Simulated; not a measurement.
# Cl2F2Ga2H2: a spread of methods and bases

How do the results and run time of Cl2F2Ga2H2 respond when the settings are drawn wide?

Method: the settings change from run to run; program: unnamed code, Gaussian basis.

## Step 1: The geometry

An earlier PBE0-D4 in a triple-zeta def2 set relaxation fixed the geometry.

SMILES `[F][Ga@H-]1[Cl+][Ga@@H-]([F])[Cl+]1`, 8 atoms, charge 0, spin multiplicity 1.

Atoms are counted from 1 here; the program's logs count them from 0.

Bond lengths: F1–Ga2 1.744 Å, Ga2–Cl3 2.332 Å, Ga2–Cl6 2.332 Å, Ga2–H7 1.540 Å, Cl3–Ga4 2.332 Å, Ga4–F5 1.744 Å, Ga4–Cl6 2.332 Å, Ga4–H8 1.540 Å. Angles: F1–Ga2–Cl3 104.7°, F1–Ga2–Cl6 104.7°, F1–Ga2–H7 126.0°, Cl3–Ga2–Cl6 90.7°, Cl3–Ga2–H7 112.4°, Cl6–Ga2–H7 112.4°, Ga2–Cl3–Ga4 89.3°, Cl3–Ga4–F5 104.7°, Cl3–Ga4–Cl6 90.7°, Cl3–Ga4–H8 112.4°, F5–Ga4–Cl6 104.7°, F5–Ga4–H8 126.0°, Cl6–Ga4–H8 112.4°, Ga2–Cl6–Ga4 89.3°.

## Step 2: B3LYP/def2-TZVP

This run has unrestricted orbitals, high accuracy.

File in.yaml:

```yaml
crystal:
  periodic: [false, false, false]
  atoms:
    - {symbol: F, position_ang: [2.735532, -0.003146, 0.171241]}
    - {symbol: Ga, position_ang: [1.253857, 0.552130, 0.903589]}
    - {symbol: Cl, position_ang: [-0.112752, -1.335340, 0.980411]}
    - {symbol: Ga, position_ang: [-1.353610, -0.476029, -0.796634]}
    - {symbol: F, position_ang: [-0.865425, -1.423042, -2.176804]}
    - {symbol: Cl, position_ang: [0.005997, 1.416763, -0.865935]}
    - {symbol: H, position_ang: [1.138689, 1.411317, 2.176946]}
    - {symbol: H, position_ang: [-2.802299, -0.142653, -0.392823]}
basis:
  gaussian: {orbitals: def2-TZVP}
magnetization: {spin_polarized: true, initial_magnetization: 0}
hamiltonian: {xc: {name: B3LYP}}
accuracy: high
```

Run with:

```bash
dft run in.yaml --threads 4 --pin off --events-out ev --progress --plain --max-ram 10444MiB
```

Log:

```text
Functional definition: B3LYP
  name "B3LYP"
  cite "Stephens, Devlin, Chabalowski & Frisch, J. Phys. Chem. 98, 11623 (1994) doi:10.1021/j100096a001"
  cite "Becke, Phys. Rev. A 38, 3098 (1988) doi:10.1103/PhysRevA.38.3098"
  cite "Lee, Yang & Parr, Phys. Rev. B 37, 785 (1988) doi:10.1103/PhysRevB.37.785"
  cite "Vosko, Wilk & Nusair, Can. J. Phys. 58, 1200 (1980) doi:10.1139/p80-159"
  parameter a0 = 0.2
  parameter ax = 0.72
  parameter ac = 0.81
  exchange = (1 - a0 - ax)*slater_x + ax*b88_x + a0*exact_x
  correlation = (1 - ac)*vwn_rpa_c + ac*lyp_c
4065 factors; integrals over basis functions are off by at most 5.3e-8 eV
mean field evaluation 1: about -135274.1970 eV, gradient 4.8e1 eV
mean field evaluation 2: about -135249.2829 eV, gradient 1.1e2 eV
mean field evaluation 4: about -135280.2867 eV, gradient 4.7e0 eV
mean field evaluation 8: about -135280.4243 eV, gradient 2.9e-1 eV
mean field evaluation 16: about -135280.4245 eV, gradient 1.7e-4 eV
mean field -135280.42454840 eV, -4971.4639057885 hartree, gradient 2.9e-8 eV, S^2 0.000000; 0 other end points of the search recorded, 0 dependent functions left out
reference -135280.42459351 eV, -4971.4639074464 hartree; 58, 58 occupied and 186, 186 virtual orbitals, 4065 factors
Total energy: -135280.42459351 eV, -4971.4639074464 hartree
```

It took 38 s on 4 threads of Arm Neoverse V1, shared host; peak memory 2.4 GiB.

⟨S²⟩ 0.000.

## Step 3: HSE06/cc-pVTZ

Options: a grid of angular degree 23.

Changes to in.yaml since step 2:

```diff
@@ -12,5 +12,4 @@
 basis:
-  gaussian: {orbitals: def2-TZVP}
-magnetization: {spin_polarized: true, initial_magnetization: 0}
-hamiltonian: {xc: {name: B3LYP}}
-accuracy: high
+  gaussian: {orbitals: cc-pVTZ, final_grid: {core_spheres: 8, valence_spheres: 7, degree: 23}}
+hamiltonian: {xc: {name: HSE06}}
+output: {forces: true}
```

Same command.

Log:

```text
Functional definition: HSE06
  name "HSE06"
  cite "Heyd, Scuseria & Ernzerhof, J. Chem. Phys. 118, 8207 (2003) doi:10.1063/1.1564060"
  cite "Krukau, Vydrov, Izmaylov & Scuseria, J. Chem. Phys. 125, 224106 (2006) doi:10.1063/1.2404663"
  cite "Heyd & Scuseria, J. Chem. Phys. 120, 7274 (2004) doi:10.1063/1.1668634"
  cite "Ernzerhof & Perdew, J. Chem. Phys. 109, 3313 (1998) doi:10.1063/1.476928"
  cite "Perdew, Burke & Ernzerhof, Phys. Rev. Lett. 77, 3865 (1996) doi:10.1103/PhysRevLett.77.3865"
  parent pbe
  parameter a = 0.25
  parameter omega = 0.11/bohr
  # The whole range is PBE's own exchange, as in plane waves. The composition of these papers is wPBEh.
  exchange = pbe_x - a*pbe_x_sr(omega) + a*exact_x_sr(omega)
  correlation = pbe_c
1810 factors; their error is unknown
111 factors; integrals over basis functions are off by at most 2.8e-7 eV
mean field evaluation 1: about -135245.5055 eV, gradient 6.0e1 eV
mean field evaluation 2: about -135227.0687 eV, gradient 1.3e2 eV
mean field evaluation 4: about -135250.5356 eV, gradient 4.2e0 eV
mean field evaluation 8: about -135251.0904 eV, gradient 3.9e-1 eV
mean field evaluation 16: about -135251.0905 eV, gradient 1.5e-5 eV
mean field -135251.09046143 eV, -4970.3858979759 hartree, gradient 1.5e-5 eV, S^2 0.000000; 0 other end points of the search recorded, 0 dependent functions left out
the calculation of the forces begins
reference -135251.09051687 eV, -4970.3859000132 hartree; 58, 58 occupied and 184, 184 virtual orbitals, 1810 factors
Total energy: -135251.09051687 eV, -4970.3859000132 hartree
Atom 0 at     2.735532    -0.003146     0.171241 Å, force    -0.004510    -0.000275    -0.000768 eV/Å
Atom 1 at     1.253857     0.552130     0.903589 Å, force     0.092406     0.034166     0.057212 eV/Å
Atom 2 at    -0.112752    -1.335340     0.980411 Å, force    -0.004760    -0.069074     0.049087 eV/Å
Atom 3 at    -1.353610    -0.476029    -0.796634 Å, force    -0.088748    -0.037248    -0.060952 eV/Å
Atom 4 at    -0.865425    -1.423042    -2.176804 Å, force     0.001964     0.002283     0.003468 eV/Å
Atom 5 at     0.005997     1.416763    -0.865935 Å, force     0.001294     0.071853    -0.045462 eV/Å
Atom 6 at     1.138689     1.411317     2.176946 Å, force    -0.002048    -0.002124    -0.003400 eV/Å
Atom 7 at    -2.802299    -0.142653    -0.392823 Å, force     0.004402     0.000419     0.000816 eV/Å
Dipole moment:    -0.469005     0.357718     0.502947 e Å
```

It took 8.5 s on 4 threads of Arm Neoverse V1, shared host; peak memory 1.1 GiB.

Largest force 0.114 eV/Å, dipole 3.72 D.

## Step 4: revPBE0/x2c-TZVPPall

This run has multiplicity 3, atoms shaken by 0.08 Å, the search for lower states set to light.

File in.yaml:

```yaml
crystal:
  periodic: [false, false, false]
  atoms:
    - {symbol: F, position_ang: [2.816852, 0.006061, 0.277034]}
    - {symbol: Ga, position_ang: [1.311327, 0.515707, 0.920632]}
    - {symbol: Cl, position_ang: [-0.232106, -1.184261, 0.995452]}
    - {symbol: Ga, position_ang: [-1.415100, -0.587774, -0.844623]}
    - {symbol: F, position_ang: [-0.836566, -1.383245, -2.143991]}
    - {symbol: Cl, position_ang: [-0.012380, 1.410820, -0.909894]}
    - {symbol: H, position_ang: [1.039283, 1.389650, 2.182639]}
    - {symbol: H, position_ang: [-2.926164, -0.055692, -0.384079]}
basis:
  gaussian: {orbitals: x2c-TZVPPall}
magnetization: {spin_polarized: true, initial_magnetization: 2}
hamiltonian: {xc: {name: revPBE0}}
scf: {lower_state_search: light}
```

Launched as before.

Log:

```text
Functional definition: revPBE0
  name "revPBE0"
  cite "Zhang & Yang, Phys. Rev. Lett. 80, 890 (1998) doi:10.1103/PhysRevLett.80.890"
  cite "Adamo & Barone, J. Chem. Phys. 110, 6158 (1999) doi:10.1063/1.478522"
  cite "Perdew, Burke & Ernzerhof, Phys. Rev. Lett. 77, 3865 (1996) doi:10.1103/PhysRevLett.77.3865"
  parameter a = 0.25
  parameter kappa = 1.245
  parameter beta = 0.06672455060314922
  exchange = (1 - a)*pbe_x(kappa = kappa, mu = beta*pi^2/3) + a*exact_x
  correlation = pbe_c(beta = beta)
1848 factors; their error is unknown
mean field evaluation 1: about -136365.9536 eV, gradient 4.4e1 eV
mean field evaluation 2: about -136321.9428 eV, gradient 1.2e2 eV
mean field evaluation 4: about -136370.1088 eV, gradient 1.5e1 eV
mean field evaluation 8: about -136372.3010 eV, gradient 1.3e0 eV
mean field evaluation 16: about -136372.9296 eV, gradient 9.9e-2 eV
mean field evaluation 32: about -136372.3056 eV, gradient 4.2e0 eV
mean field -136372.92968815 eV, -5011.6127291479 hartree, gradient 3.7e-5 eV, S^2 2.003791; 2 other end points of the search recorded, 0 dependent functions left out
reference -136372.92973026 eV, -5011.6127306953 hartree; 59, 57 occupied and 211, 213 virtual orbitals, 1848 factors
Total energy: -136372.92973026 eV, -5011.6127306953 hartree
Relativity: scalar
```

Run time: 27 s. Hardware: 4 threads of Arm Neoverse V1, shared host; peak memory 1.6 GiB.

⟨S²⟩ 2.004.

## Step 5: PBE/def2-TZVPP

Options: atoms shaken by 0.15 Å, density fitting with cc-pVTZ-jkfit, a point charge of 0.50 e beside it, D3(BJ) with three-body dispersion, relativity set to none.

File in.yaml:

```yaml
crystal:
  periodic: [false, false, false]
  atoms:
    - {symbol: F, position_ang: [2.697863, -0.112985, 0.222067]}
    - {symbol: Ga, position_ang: [1.096044, 0.487381, 0.972093]}
    - {symbol: Cl, position_ang: [0.014992, -1.389612, 0.730577]}
    - {symbol: Ga, position_ang: [-1.412062, -0.464138, -0.660923]}
    - {symbol: F, position_ang: [-0.957942, -1.394823, -2.070307]}
    - {symbol: Cl, position_ang: [-0.090612, 1.362395, -0.830819]}
    - {symbol: H, position_ang: [1.137996, 1.448848, 2.188112]}
    - {symbol: H, position_ang: [-2.765285, -0.220155, -0.138250]}
basis:
  gaussian: {orbitals: def2-TZVPP, fitting: {mean_field: cc-pVTZ-jkfit}, point_charges: [{charge: 0.50, position_ang: [7.548, -0.983, 0.128]}]}
hamiltonian: {xc: {name: PBE}, dispersion: d3bjatm, pseudopotentials: {relativity: none}}
output: {forces: true}
```

The command is unchanged.

Log:

```text
Functional definition: PBE
  name "PBE"
  cite "Perdew, Burke & Ernzerhof, Phys. Rev. Lett. 77, 3865 (1996) doi:10.1103/PhysRevLett.77.3865"
  parent pbe
  parameter kappa = 0.804
  parameter beta = 0.06672455060314922
  exchange = pbe_x(kappa = kappa, mu = beta*pi^2/3)
  correlation = pbe_c(beta = beta)
874 factors; integrals over basis functions are off by at most 1.4e0 eV
mean field evaluation 1: about -135237.4260 eV, gradient 7.8e1 eV
mean field evaluation 2: about -135130.3099 eV, gradient 2.7e2 eV
mean field evaluation 4: about -135244.6549 eV, gradient 2.2e1 eV
mean field evaluation 8: about -135245.2199 eV, gradient 2.3e-1 eV
mean field evaluation 16: about -135245.2204 eV, gradient 4.8e-5 eV
mean field -135245.22037423 eV, -4970.1701762500 hartree, gradient 4.8e-5 eV, S^2 0.000000; 0 other end points of the search recorded, 0 dependent functions left out
the calculation of the forces begins
reference -135245.22041916 eV, -4970.1701779010 hartree; 58, 58 occupied and 212, 212 virtual orbitals, 874 factors
Total energy: -135245.45520099 eV, -4970.1788059742 hartree
Atom 0 at     2.697863    -0.112985     0.222067 Å, force    -1.041746     0.601919     0.637187 eV/Å
Atom 1 at     1.096044     0.487381     0.972093 Å, force     2.294498     0.644024    -0.538950 eV/Å
Atom 2 at     0.014992    -1.389612     0.730577 Å, force     0.203784    -2.001844     1.438328 eV/Å
Atom 3 at    -1.412062    -0.464138    -0.660923 Å, force    -0.334800    -0.001728    -1.160291 eV/Å
Atom 4 at    -0.957942    -1.394823    -2.070307 Å, force    -0.046797    -0.297191    -0.628914 eV/Å
Atom 5 at    -0.090612     1.362395    -0.830819 Å, force     0.284822     0.957055    -0.182855 eV/Å
Atom 6 at     1.137996     1.448848     2.188112 Å, force    -0.125201    -0.153236     0.003045 eV/Å
Atom 7 at    -2.765285    -0.220155    -0.138250 Å, force    -1.183073     0.245232     0.442378 eV/Å
Dipole moment:    -0.739288     0.319090     0.587310 e Å
```

It took 3.5 s on 4 threads of Arm Neoverse V1, shared host.

Largest force 2.473 eV/Å, dipole 4.79 D.

## Step 6: CAM-B3LYP/aug-cc-pVDZ

Options: charge +1, multiplicity 2, D4 dispersion.

File in.yaml:

```yaml
crystal:
  periodic: [false, false, false]
  atoms:
    - {symbol: F, position_ang: [2.735532, -0.003146, 0.171241]}
    - {symbol: Ga, position_ang: [1.253857, 0.552130, 0.903589]}
    - {symbol: Cl, position_ang: [-0.112752, -1.335340, 0.980411]}
    - {symbol: Ga, position_ang: [-1.353610, -0.476029, -0.796634]}
    - {symbol: F, position_ang: [-0.865425, -1.423042, -2.176804]}
    - {symbol: Cl, position_ang: [0.005997, 1.416763, -0.865935]}
    - {symbol: H, position_ang: [1.138689, 1.411317, 2.176946]}
    - {symbol: H, position_ang: [-2.802299, -0.142653, -0.392823]}
basis:
  gaussian: {orbitals: aug-cc-pVDZ}
total_charge: 1
magnetization: {spin_polarized: true, initial_magnetization: 1}
hamiltonian: {xc: {name: CAM-B3LYP}, dispersion: d4}
output: {forces: true}
```

The command is unchanged.

Log:

```text
Functional definition: CAM-B3LYP
  name "CAM-B3LYP"
  cite "Yanai, Tew & Handy, Chem. Phys. Lett. 393, 51 (2004) doi:10.1016/j.cplett.2004.06.011"
  cite "Iikura, Tsuneda, Yanai & Hirao, J. Chem. Phys. 115, 3540 (2001) doi:10.1063/1.1383587"
  cite "Becke, Phys. Rev. A 38, 3098 (1988) doi:10.1103/PhysRevA.38.3098"
  cite "Lee, Yang & Parr, Phys. Rev. B 37, 785 (1988) doi:10.1103/PhysRevB.37.785"
  cite "Vosko, Wilk & Nusair, Can. J. Phys. 58, 1200 (1980) doi:10.1139/p80-159"
  parameter alpha = 0.19
  parameter beta = 0.46
  parameter omega = 0.33/bohr
  parameter ac = 0.81
  # Exact exchange under (alpha + beta erf(omega r))/r, Becke's under what is left of 1/r.
  exchange = (1 - alpha - beta)*b88_x + beta*b88_x_sr(omega) + alpha*exact_x + beta*exact_x_lr(omega)
  correlation = (1 - ac)*vwn5_c + ac*lyp_c
1936 factors; integrals over basis functions are off by at most 3.8e-4 eV
639 factors; integrals over basis functions are off by at most 1.3e-5 eV
mean field evaluation 1: about -135254.5839 eV, gradient 5.8e1 eV
mean field evaluation 2: about -135204.4662 eV, gradient 1.3e2 eV
mean field evaluation 4: about -135266.5668 eV, gradient 5.0e0 eV
mean field evaluation 8: about -135266.7516 eV, gradient 2.5e-1 eV
mean field evaluation 16: about -135266.7527 eV, gradient 1.8e-3 eV
mean field evaluation 32: about -135266.7527 eV, gradient 5.5e-5 eV
mean field evaluation 64: about -135266.2537 eV, gradient 4.9e0 eV
mean field -135266.75270109 eV, -4970.9614746668 hartree, gradient 7.4e-7 eV, S^2 0.766954; 6 other end points of the search recorded, 0 dependent functions left out
the calculation of the forces begins
reference -135266.75287204 eV, -4970.9614809491 hartree; 58, 57 occupied and 132, 133 virtual orbitals, 1936 factors
Total energy: -135267.00544267 eV, -4970.9707627489 hartree
Atom 0 at     2.735532    -0.003146     0.171241 Å, force    -0.315783     0.118886     0.156883 eV/Å
Atom 1 at     1.253857     0.552130     0.903589 Å, force     0.701430    -0.583915    -0.825262 eV/Å
Atom 2 at    -0.112752    -1.335340     0.980411 Å, force    -0.180207    -0.054934     0.309619 eV/Å
Atom 3 at    -1.353610    -0.476029    -0.796634 Å, force     0.786099    -0.550506    -0.770058 eV/Å
Atom 4 at    -0.865425    -1.423042    -2.176804 Å, force    -0.104972     0.202015     0.294352 eV/Å
Atom 5 at     0.005997     1.416763    -0.865935 Å, force    -0.164145     0.317555     0.059691 eV/Å
Atom 6 at     1.138689     1.411317     2.176946 Å, force    -0.179853     0.346962     0.505649 eV/Å
Atom 7 at    -2.802299    -0.142653    -0.392823 Å, force    -0.542569     0.203937     0.269128 eV/Å
Dipole moment:    -0.735244     0.560720     0.788503 e Å
```

Run time: 69 s. Hardware: 4 threads of Arm Neoverse V1, shared host; peak memory 1.5 GiB.

Largest force 1.230 eV/Å, ⟨S²⟩ 0.767.

## Step 7: CAM-B3LYP/cc-pVTZ-DK

Set apart from the defaults: D4 dispersion.

Changes to in.yaml since step 6:

```diff
@@ -12,5 +12,3 @@
 basis:
-  gaussian: {orbitals: aug-cc-pVDZ}
-total_charge: 1
-magnetization: {spin_polarized: true, initial_magnetization: 1}
+  gaussian: {orbitals: cc-pVTZ-DK}
 hamiltonian: {xc: {name: CAM-B3LYP}, dispersion: d4}
```

Launched as before.

Log:

```text
Functional definition: CAM-B3LYP
  name "CAM-B3LYP"
  cite "Yanai, Tew & Handy, Chem. Phys. Lett. 393, 51 (2004) doi:10.1016/j.cplett.2004.06.011"
  cite "Iikura, Tsuneda, Yanai & Hirao, J. Chem. Phys. 115, 3540 (2001) doi:10.1063/1.1383587"
  cite "Becke, Phys. Rev. A 38, 3098 (1988) doi:10.1103/PhysRevA.38.3098"
  cite "Lee, Yang & Parr, Phys. Rev. B 37, 785 (1988) doi:10.1103/PhysRevB.37.785"
  cite "Vosko, Wilk & Nusair, Can. J. Phys. 58, 1200 (1980) doi:10.1139/p80-159"
  parameter alpha = 0.19
  parameter beta = 0.46
  parameter omega = 0.33/bohr
  parameter ac = 0.81
  # Exact exchange under (alpha + beta erf(omega r))/r, Becke's under what is left of 1/r.
  exchange = (1 - alpha - beta)*b88_x + beta*b88_x_sr(omega) + alpha*exact_x + beta*exact_x_lr(omega)
  correlation = (1 - ac)*vwn5_c + ac*lyp_c
1794 factors; their error is unknown
347 factors; integrals over basis functions are off by at most 2.1e-5 eV
mean field evaluation 1: about -136395.0939 eV, gradient 6.2e1 eV
mean field evaluation 2: about -136386.4598 eV, gradient 1.0e2 eV
mean field evaluation 4: about -136400.7441 eV, gradient 2.8e0 eV
mean field evaluation 8: about -136400.7480 eV, gradient 1.2e-1 eV
mean field evaluation 16: about -136401.1918 eV, gradient 2.1e-4 eV
mean field -136401.19177532 eV, -5012.6513416947 hartree, gradient 1.3e-5 eV, S^2 0.000000; 0 other end points of the search recorded, 0 dependent functions left out
the calculation of the forces begins
reference -136401.19192313 eV, -5012.6513471265 hartree; 58, 58 occupied and 184, 184 virtual orbitals, 1794 factors
Total energy: -136401.46370588 eV, -5012.6613349583 hartree
Relativity: scalar
Atom 0 at     2.735532    -0.003146     0.171241 Å, force    -0.150695     0.046058     0.058885 eV/Å
Atom 1 at     1.253857     0.552130     0.903589 Å, force     0.158728     0.162060     0.252131 eV/Å
Atom 2 at    -0.112752    -1.335340     0.980411 Å, force     0.009502    -0.015952    -0.004913 eV/Å
Atom 3 at    -1.353610    -0.476029    -0.796634 Å, force    -0.330969    -0.031014    -0.067222 eV/Å
Atom 4 at    -0.865425    -1.423042    -2.176804 Å, force    -0.031588     0.093027     0.136565 eV/Å
Atom 5 at     0.005997     1.416763    -0.865935 Å, force     0.010214     0.001046    -0.016319 eV/Å
Atom 6 at     1.138689     1.411317     2.176946 Å, force     0.027181    -0.182902    -0.271003 eV/Å
Atom 7 at    -2.802299    -0.142653    -0.392823 Å, force     0.307627    -0.072323    -0.088124 eV/Å
Dipole moment:    -0.489411     0.373280     0.524832 e Å
```

Run time: 12 s. Hardware: 4 threads of Arm Neoverse V1, shared host; peak memory 1.3 GiB.

Largest force 0.339 eV/Å, dipole 3.89 D.

## Step 8: wPBEh/def2-SVPD

Set apart from the defaults: relativity set to scalar, the search for lower states set to full.

Changes to in.yaml since step 7:

```diff
@@ -12,4 +12,5 @@
 basis:
-  gaussian: {orbitals: cc-pVTZ-DK}
-hamiltonian: {xc: {name: CAM-B3LYP}, dispersion: d4}
+  gaussian: {orbitals: def2-SVPD}
+hamiltonian: {xc: {name: wPBEh}, pseudopotentials: {relativity: scalar}}
+scf: {lower_state_search: full}
 output: {forces: true}
```

Launched as before.

Log:

```text
Functional definition: wPBEh
  name "wPBEh"
  cite "Heyd, Scuseria & Ernzerhof, J. Chem. Phys. 118, 8207 (2003) doi:10.1063/1.1564060"
  cite "Krukau, Vydrov, Izmaylov & Scuseria, J. Chem. Phys. 125, 224106 (2006) doi:10.1063/1.2404663"
  cite "Heyd & Scuseria, J. Chem. Phys. 120, 7274 (2004) doi:10.1063/1.1668634"
  cite "Ernzerhof & Perdew, J. Chem. Phys. 109, 3313 (1998) doi:10.1063/1.476928"
  cite "Perdew, Burke & Ernzerhof, Phys. Rev. Lett. 77, 3865 (1996) doi:10.1103/PhysRevLett.77.3865"
  parent pbe
  parameter a = 0.25
  parameter omega = 0.11/bohr
  exchange = wpbe_x - a*pbe_x_sr(omega) + a*exact_x_sr(omega)
  correlation = pbe_c
1824 factors; integrals over basis functions are off by at most 1.6e-3 eV
157 factors; integrals over basis functions are off by at most 6.0e-7 eV
mean field evaluation 1: about -136108.8611 eV, gradient 6.0e1 eV
mean field evaluation 2: about -136108.9080 eV, gradient 6.0e1 eV
mean field evaluation 4: about -136114.1508 eV, gradient 1.2e1 eV
mean field evaluation 8: about -136114.4209 eV, gradient 8.0e-1 eV
mean field evaluation 16: about -136114.4226 eV, gradient 4.4e-5 eV
mean field -136114.42256719 eV, -5002.1127676748 hartree, gradient 4.7e-5 eV, S^2 0.000000; 0 other end points of the search recorded, 0 dependent functions left out
the calculation of the forces begins
reference -136114.42262788 eV, -5002.1127699052 hartree; 58, 58 occupied and 134, 134 virtual orbitals, 1824 factors
Total energy: -136114.42262788 eV, -5002.1127699052 hartree
Relativity: scalar
Atom 0 at     2.735532    -0.003146     0.171241 Å, force     0.216481    -0.086865    -0.115623 eV/Å
Atom 1 at     1.253857     0.552130     0.903589 Å, force    -0.045315     0.279539     0.414120 eV/Å
Atom 2 at    -0.112752    -1.335340     0.980411 Å, force     0.003373    -0.164902     0.094565 eV/Å
Atom 3 at    -1.353610    -0.476029    -0.796634 Å, force    -0.469100     0.112459     0.137746 eV/Å
Atom 4 at    -0.865425    -1.423042    -2.176804 Å, force     0.081300    -0.140164    -0.203757 eV/Å
Atom 5 at     0.005997     1.416763    -0.865935 Å, force     0.016915     0.149572    -0.116419 eV/Å
Atom 6 at     1.138689     1.411317     2.176946 Å, force     0.023887    -0.104110    -0.153761 eV/Å
Atom 7 at    -2.802299    -0.142653    -0.392823 Å, force     0.172460    -0.045529    -0.056872 eV/Å
Dipole moment:    -0.515266     0.392997     0.552560 e Å
```

It took 8.5 s on 4 threads of Arm Neoverse V1, shared host; peak memory 0.81 GiB.

Largest force 0.502 eV/Å, dipole 4.09 D.

[end of part 1 of 2]
